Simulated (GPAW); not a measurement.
The system is AlSn.

```
Sn Al
1.0
     4.19811    0.00000    0.00000
    -2.09905    3.63567    0.00000
     0.00000    0.00000    3.30685
Sn Al
1 1
Cartesian
  0.0000 2.4238 1.6534
  0.0000 0.0000 0.0000
```

The cell comes from a database or a generator and needn't be the stable form of this composition.

| Property | Result |
| --- | --- |
| Program | GPAW 26.7.0 |
| Task | relaxation of cell and atoms |
| Functional | PBEsol |
| Dispersion | D3 |
| Potentials or basis | PAW data sets generated in the run's folder for this functional |
| Cutoff | 600 eV |
| Basis | pw |
| k mesh | 6 × 6 × 7 |
| Occupations | fermi-dirac, width 0.05 eV |
| Spin | no spin polarisation |

At the start: pressure -3.4 GPa; volume 25.24 Å³/atom.

Task: Where does the relaxation end?

Result: Over 5 steps the energy falls by 25.6 meV/atom and the volume is 23.75 Å³/atom (-5.9 %); space group P-6m2 (No. 187, to 0.05 Å).

Step by step:
| step | energy change (eV) | largest force (eV/Å) | pressure (GPa) | volume (Å³) |
| --- | --- | --- | --- | --- |
| 1 | 0.0000 | 0.0000 | -3.40 | 50.47 |
| 2 | -0.0163 | 0.0000 | -2.83 | 49.90 |
| 3 | -0.0507 | 0.0000 | 0.42 | 47.25 |
| 4 | -0.0512 | 0.0000 | -0.01 | 47.54 |
| 5 | -0.0512 | 0.0000 | 0.04 | 47.51 |

Final structure:
```
Sn Al
1.0
     4.15558    0.00000    0.00000
    -2.07779    3.59884    0.00000
     0.00000    0.00000    3.17652
Sn Al
1 1
Cartesian
  0.0000 2.3992 1.5883
  0.0000 0.0000 0.0000
```

Caveat: the real-space grid changes only in steps as the cell moves; pairwise dispersion overbinds metals, which lowers pressure and volume.

The PBEsol+D3 cell relaxation behind this (2 atoms in its input) took 78 s on one thread of Intel Xeon Platinum 8259CL (Skylake/Cascade Lake). The host was shared, so the time is rough.
